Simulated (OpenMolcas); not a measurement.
# Ru³⁺ among point charges: CASSCF and CASPT2 levels and susceptibility, part 2 of 2

How does a field of 4 point charges split the states of Ru³⁺, and what χT follows?

OpenMolcas 26.06; ANO-RCC-VDZP, DKH2, active space 5 electrons in 5 orbitals (4d), orbitals: per spin and parity. Surroundings: 4 point charges of -1.5 e arranged as a square (D4h), 1.97 Å from the ion. The steps go on from the part before.

### Step 7. CASPT2: IPEA 0.25, imaginary shift 0.1 (closed shells correlated: 4s 4p)

a.inp

```
>>> COPY JOB001 $Project.JobIph
&CASPT2
Multistate=1 1
Frozen=8 6
IPEA=0.25
Imaginary=0.1
MaxIter=60
WThr=0.0 0.3 0.05
PrWF=0.5
NoMix
>>> COPY JOB002 $Project.JobIph
&CASPT2
Multistate=24 1 2 3 4 5 6 7 8 9 10 11 12 13 14 15 16 17 18 19 20 21 22
23 24
NoMult
Frozen=8 6
IPEA=0.25
Imaginary=0.1
MaxIter=60
WThr=0.0 0.3 0.05
PrWF=0.5
NoMix
>>> COPY JOB003 $Project.JobIph
&CASPT2
Multistate=75 1 2 3 4 5 6 7 8 9 10 11 12 13 14 15 16 17 18 19 20 21 22
23 24 25 26 27 28 29 30 31 32 33 34 35 36 37 38 39 40 41 42 43 44 45 46
47 48 49 50 51 52 53 54 55 56 57 58 59 60 61 62 63 64 65 66 67 68 69 70
71 72 73 74 75
NoMult
Frozen=8 6
IPEA=0.25
Imaginary=0.1
MaxIter=60
WThr=0.0 0.3 0.05
PrWF=0.5
NoMix
```

Standard output:

```text
Orbital specifications:
      -----------------------

      Symmetry species                           1   2
                                                ag  au
      Frozen orbitals                            8   6
      Inactive orbitals                          1   3
      Active orbitals                            5   0
      Secondary orbitals                         7  13
      Deleted orbitals                           0   0
      Number of basis functions                 21  22
Type of calculation                        SS-CASPT2
      Fock operator                              state-specific
      IPEA shift                                 0.25
      Real shift                                 0.00
      Imaginary shift                            0.10
      The input orbitals will be transformed to quasi-canonical
Reference energy:       -4530.4384113575
      E2 (Non-variational):      -0.2478659612
      Shift correction:          -0.0001293386
      E2 (Variational):          -0.2479952998
      Total energy:           -4530.6864066573
      Residual norm:              0.0000002415
      Reference weight:           0.94866
      Contributions to the CASPT2 correlation energy
      Active & Virtual Only:         -0.0544239814
      One Inactive Excited:          -0.1238867198
      Two Inactive Excited:          -0.0695552600
::    CASPT2 Root  1     Total energy:  -4530.68640666
Orbital specifications:
      -----------------------

      Symmetry species                           1   2
                                                ag  au
      Frozen orbitals                            8   6
      Inactive orbitals                          1   3
      Active orbitals                            5   0
      Secondary orbitals                         7  13
      Deleted orbitals                           0   0
      Number of basis functions                 21  22
Type of calculation                        SS-CASPT2
      Fock operator                              state-specific
      IPEA shift                                 0.25
      Real shift                                 0.00
      Imaginary shift                            0.10
      The input orbitals will be transformed to quasi-canonical
Reference energy:       -4530.3711154740
      E2 (Non-variational):      -0.2630533009
      Shift correction:          -0.0001533080
      E2 (Variational):          -0.2632066089
      Total energy:           -4530.6343220829
      Residual norm:              0.0000002026
      Reference weight:           0.94437
      Contributions to the CASPT2 correlation energy
      Active & Virtual Only:         -0.0634207192
      One Inactive Excited:          -0.1261795356
      Two Inactive Excited:          -0.0734530461
Reference energy:       -4530.3641496149
      E2 (Non-variational):      -0.2592593138
      Shift correction:          -0.0001477222
      E2 (Variational):          -0.2594070360
      Total energy:           -4530.6235566509
      Residual norm:              0.0000003108
      Reference weight:           0.94585
      Contributions to the CASPT2 correlation energy
      Active & Virtual Only:         -0.0611921863
      One Inactive Excited:          -0.1246811653
      Two Inactive Excited:          -0.0733859622
::    CASPT2 Root  1     Total energy:  -4530.63432208
::    CASPT2 Root  2     Total energy:  -4530.62355665
::    CASPT2 Root  3     Total energy:  -4530.62355666
::    CASPT2 Root  4     Total energy:  -4530.60468311
::    CASPT2 Root  5     Total energy:  -4530.59516229
::    CASPT2 Root  6     Total energy:  -4530.59371302
::    CASPT2 Root  7     Total energy:  -4530.59371301
::    CASPT2 Root  8     Total energy:  -4530.58140455
::    CASPT2 Root  9     Total energy:  -4530.58140457
::    CASPT2 Root 10     Total energy:  -4530.57520851
::    CASPT2 Root 11     Total energy:  -4530.57317307
::    CASPT2 Root 12     Total energy:  -4530.56500223
::    CASPT2 Root 13     Total energy:  -4530.56400994
::    CASPT2 Root 14     Total energy:  -4530.55491660
::    CASPT2 Root 15     Total energy:  -4530.53336843
::    CASPT2 Root 16     Total energy:  -4530.53091252
::    CASPT2 Root 17     Total energy:  -4530.53091251
::    CASPT2 Root 18     Total energy:  -4530.49870417
::    CASPT2 Root 19     Total energy:  -4530.47744174
::    CASPT2 Root 20     Total energy:  -4530.47744172
::    CASPT2 Root 21     Total energy:  -4530.45452467
::    CASPT2 Root 22     Total energy:  -4530.43955628
::    CASPT2 Root 23     Total energy:  -4530.43955629
::    CASPT2 Root 24     Total energy:  -4530.41542776
Orbital specifications:
      -----------------------

      Symmetry species                           1   2
                                                ag  au
      Frozen orbitals                            8   6
      Inactive orbitals                          1   3
      Active orbitals                            5   0
      Secondary orbitals                         7  13
      Deleted orbitals                           0   0
      Number of basis functions                 21  22
Type of calculation                        SS-CASPT2
      Fock operator                              state-specific
      IPEA shift                                 0.25
      Real shift                                 0.00
      Imaginary shift                            0.10
      The input orbitals will be transformed to quasi-canonical
Reference energy:       -4530.3051813349
      E2 (Non-variational):      -0.2662037875
      Shift correction:          -0.0001668076
      E2 (Variational):          -0.2663705950
      Total energy:           -4530.5715519300
      Residual norm:              0.0000001426
      Reference weight:           0.94277
      Contributions to the CASPT2 correlation energy
      Active & Virtual Only:         -0.0620161641
      One Inactive Excited:          -0.1332488811
      Two Inactive Excited:          -0.0709387422
Reference energy:       -4530.3038618823
      E2 (Non-variational):      -0.2623173770
      Shift correction:          -0.0001526071
      E2 (Variational):          -0.2624699842
      Total energy:           -4530.5663318665
      Residual norm:              0.0000001782
      Reference weight:           0.94472
      Contributions to the CASPT2 correlation energy
      Active & Virtual Only:         -0.0595051345
      One Inactive Excited:          -0.1326546775
      Two Inactive Excited:          -0.0701575650
::    CASPT2 Root  1     Total energy:  -4530.57155193
::    CASPT2 Root  2     Total energy:  -4530.56633187
::    CASPT2 Root  3     Total energy:  -4530.56633187
::    CASPT2 Root  4     Total energy:  -4530.56970037
::    CASPT2 Root  5     Total energy:  -4530.56259278
::    CASPT2 Root  6     Total energy:  -4530.56638218
::    CASPT2 Root  7     Total energy:  -4530.56638218
::    CASPT2 Root  8     Total energy:  -4530.56630808
::    CASPT2 Root  9     Total energy:  -4530.56440588
::    CASPT2 Root 10     Total energy:  -4530.55812860
::    CASPT2 Root 11     Total energy:  -4530.55812860
::    CASPT2 Root 12     Total energy:  -4530.55259990
::    CASPT2 Root 13     Total energy:  -4530.54751768
::    CASPT2 Root 14     Total energy:  -4530.54751768
::    CASPT2 Root 15     Total energy:  -4530.54439633
::    CASPT2 Root 16     Total energy:  -4530.53581140
::    CASPT2 Root 17     Total energy:  -4530.53520751
::    CASPT2 Root 18     Total energy:  -4530.53520751
::    CASPT2 Root 19     Total energy:  -4530.53512969
::    CASPT2 Root 20     Total energy:  -4530.53998846
::    CASPT2 Root 21     Total energy:  -4530.52875346
::    CASPT2 Root 22     Total energy:  -4530.53444950
::    CASPT2 Root 23     Total energy:  -4530.53001418
::    CASPT2 Root 24     Total energy:  -4530.52237390
::    CASPT2 Root 25     Total energy:  -4530.52237390
::    CASPT2 Root 26     Total energy:  -4530.52127234
::    CASPT2 Root 27     Total energy:  -4530.51445336
::    CASPT2 Root 28     Total energy:  -4530.51993118
::    CASPT2 Root 29     Total energy:  -4530.51993118
::    CASPT2 Root 30     Total energy:  -4530.51239006
```

Time for this run: 5.7 s (1 thread of Arm Neoverse V2, shared host).

SS-CASPT2: lowest energy less the reference's lowest, -0.2480 hartree; reference weights 0.937 to 0.949.

States without spin-orbit coupling:

| state | degeneracy | E (cm-1) | free-ion L (%) |
| --- | --- | --- | --- |
| 6A1 | 1 | 0 | S (100) |
| 4B1 | 1 | 11431 | G (43) |
| 4E | 2 | 13794 | G (48) |
| 4B2 | 1 | 17936 | G (58) |
| 4A2 | 1 | 20026 | G (67) |
| 4E | 2 | 20344 | G (39) |
| 4E | 2 | 23045 | G (81) |
| 4A1 | 1 | 24405 | G (97) |
| 4A1 | 1 | 24852 | G (100) |
| 2A1 | 1 | 25208 | I (47) |
| 2A2 | 1 | 25614 | I (35) |
| 2E | 2 | 26342 | I (30) |
| 2E | 2 | 26353 | I (52) |
| 2A1 | 1 | 26359 | G (38) |
| 4B1 | 1 | 26645 | D (52) |
| 2B1 | 1 | 26776 | G (29) |
| 4B2 | 1 | 26863 | D (62) |
| 2B2 | 1 | 27174 | I (55) |
| 2E | 2 | 28154 | F (47) |
| 4A1 | 1 | 28859 | D (97) |
| 2B2 | 1 | 29367 | F (43) |
| 2E | 2 | 30483 | F (42) |
| 2A2 | 1 | 31168 | F (62) |
| 2A1 | 1 | 32135 | I (45) |

With spin-orbit coupling:

```csv
E (cm-1),Degeneracy,Label,2S+1,g
0,2,E1/2,6,2.00 5.99 5.99
9,2,E3/2,6,0.32 0.32 5.97
26,2,E3/2,6,0.32 0.32 9.96
11090,2,E1/2,4,0.11 0.11 4.50
11130,2,E3/2,4,1.47 5.03 5.03
13240,2,E1/2,4,0.24 0.24 7.16
13930,2,E1/2,4,0.19 0.19 4.38
14110,2,E3/2,4,1.78 3.30 3.30
14230,2,E3/2,4,1.51 2.02 2.02
17690,2,E3/2,4,2.39 4.72 4.72
18000,2,E1/2,4,0.15 0.15 7.09
19770,2,E1/2,4,0.65 0.65 8.25
19800,2,E3/2,4,0.11 0.11 5.04
20020,2,E1/2,4,0.20 1.19 1.19
20370,2,E1/2,4,1.46 1.81 1.81
20820,2,E3/2,4,0.52 0.52 1.46
21350,2,E3/2,4,0.43 0.43 5.75
22460,2,E1/2,4,1.67 2.85 2.85
22690,2,E1/2,4,2.21 3.85 3.85
22880,2,E3/2,4,0.23 0.23 3.87
23390,2,E3/2,4,0.15 0.15 7.70
24110,2,E1/2,4,1.48 4.65 4.65
24290,2,E3/2,4,0.24 0.24 5.52
24690,2,E3/2,4,0.42 0.42 5.39
```

Powder χT (cm³ K/mol): 2.96 at 2 K, 3.62 at 5 K, 4.03 at 10 K, 4.25 at 20 K, 4.34 at 50 K, 4.36 at 100 K, 4.36 at 150 K, 4.36 at 200 K, 4.36 at 250 K, 4.36 at 300 K.

### Step 8. The methods side by side

A. CASSCF
B. SS-CASPT2, IPEA 0.25, imaginary shift 0.1 (closed shells correlated: 4s 4p)

| method | ground state | first gap with spin-orbit (cm-1) | χT at 300 K |
| --- | --- | --- | --- |
| A | 6A1 | 9.4 | 4.37 |
| B | 6A1 | 9.3 | 4.36 |

### Step 9. What came out

What follows sums up all 2 parts.

```
                 quantity                                                                        value
                   method  SS-CASPT2, IPEA 0.25, imaginary shift 0.1 (closed shells correlated: 4s 4p)
   spin-free ground state                                              6A1, 1-fold in its orbital part
             lowest level                                            2-fold E1/2, g = 2.00, 5.99, 5.99
               next level                                                                     9.3 cm⁻¹
              χT at 300 K                                                               4.36 cm³ K/mol
effective moment at 300 K                                                                      5.91 μB
```

Cost by method:

| method | time of its own steps | time with the reference |
| --- | --- | --- |
| A. CASSCF | 21 s | 21 s |
| B. SS-CASPT2, IPEA 0.25, imaginary shift 0.1, +4s 4p | 5.7 s | 27 s |

Times are of one thread on a shared host.

The spin-free ground state (6A1) comes to 100 % from free-ion S terms and keeps the highest spin of the shell. χT at 300 K is 4.36, against 4.39 cm³ K/mol for the spin alone, as a half-filled shell (L = 0) has no orbital moment. An active space of the d shell alone favours high spin; real ions in strong fields can be low spin. The field of point charges can differ much from that of real complexes. With metal d orbitals alone active, the gaps between spin states are rough; where two lie within a few thousand cm-1, their order is open. Point charges carry no covalency, so the field is a model and not that of real ligands.
